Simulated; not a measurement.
# Sn (Fd-3m): comparison of norm-conserving and PAW potentials from a Python script

Do two kinds of potentials agree on Sn (Fd-3m)? A script is to give a comparison of norm-conserving and PAW potentials; the system is Sn (Fd-3m).

Program: the Python package of the program. The levels of theory stand in the script. These are calculated values, not measurements.

**1. Starting point**

It takes space group Fd-3m (No. 227, cubic). The conventional cell has a = 6.467 Å, b = 6.467 Å, c = 6.467 Å, α = 90.00°, β = 90.00°, γ = 90.00°. Sn (site symmetry -43m) is surrounded by 4 Sn at 2.80 Å.

The script holds or builds the structure itself.

**2. Script**

nc_paw.py reads:

```python
"""Norm-conserving against PAW potentials for Sn."""

from dataclasses import dataclass

import dft as az
import numpy as np
import pandas as pd


@dataclass(frozen=True)
class Options:
    mesh: tuple[int, ...] = (7, 7, 7)
    smearing: str = "Fermi-Dirac"


cfg = Options()


def count_gap(report):
    # lowest empty less highest filled band, counting bands; zero where they overlap
    return max(report.get("gap_by_band_count_ev") or 0.0, 0.0)

system = (
    az.Lattice.of([0.0, 3.2333428, 3.2333428], [3.2333428, 0.0, 3.2333428], [3.2333428, 3.2333428, 0.0])
    .atom("Sn", [0.0, 0.0, 0.0])
    .atom("Sn", [0.25, 0.25, 0.25])
)

job = system.calculation()
job = job.functional(az.Functional.PBE)
job = job.kpoints(*cfg.mesh, center="gamma")
job = job.occupations(cfg.smearing)
job = job.stress().forces()
job = job.band_table()
variants = {
    "PAW": job.pseudopotentials("paw"),
    "norm-conserving": job.pseudopotentials("nc"),
}
# totals differ by the cores that each treatment holds, so compare what does not depend on them
rows = []
for label, variant in variants.items():
    summary = variant.run(threads=1, backend="cpu").report
    levels = np.array(summary["eigenvalues_ev"][0]) - summary["fermi_energy_ev"]
    print(label, "levels at the first k-point near E_F:", np.round(levels[np.abs(levels) < 5], 3))
    rows.append((label, summary["n_electrons"], np.trace(summary["stress_gpa"]) / 3, count_gap(summary)))
print(pd.DataFrame(rows, columns=["treatment", "electrons in bands", "P GPa", "gap by band count eV"]).round(4).to_string(index=False))
```

**3. Running it**

Started as:

```
$ python nc_paw.py
```

The program printed:

```text
DeckWarning: basis.ecutwfc = 420 eV, auto-derived from the records' recommended cutoffs: set by Sn (normal level)
PAW levels at the first k-point near E_F: [-0.534  0.111  0.111  0.111  2.187  2.187  2.187]
DeckWarning: basis.ecutwfc = 979.609905 eV, auto-derived from the records' recommended cutoffs: set by Sn (normal level)
norm-conserving levels at the first k-point near E_F: [-0.536  0.112  0.112  0.112  2.187  2.187  2.187]
      treatment  electrons in bands  P GPa  gap by band count eV
            PAW                28.0 3.8679                   0.0
norm-conserving                28.0 3.8931                   0.0
```

(Warnings from the package without file and line.)

Run time: 7.1 s. Hardware: 1 thread of Arm Neoverse V1, shared host; peak memory 0.52 GiB.

**4. Run by run**

The 2 runs, in the order started:

```
run  potentials  energy (eV/atom)  pressure (GPa)  SCF cycles  CPU time (s)
  1         paw        -6024.1729            3.87           6           1.5
  2          nc        -2207.9204            3.89           6           4.8
```

Energies are free energies F = E - TS of the smeared occupations. Totals under unlike functionals or potentials can't be compared directly.

**5. Outcome**

| quantity | value |
| --- | --- |
| runs compared | 2 |
| difference in pressure | 0.03 GPa |

PAW gives 3.868 GPa and norm-conserving 3.893 GPa, 0.025 GPa apart. They took 1.5 and 4.8 s of processor time. What to keep in mind:
- The computed bands are complete only to about 2.2 eV above the Fermi level.
- The mesh is modest for a metal, so energies can be off by several to tens of meV an atom and pressures by half a GPa or more; differences at equal mesh fare better.
- Stress is positive in compression.
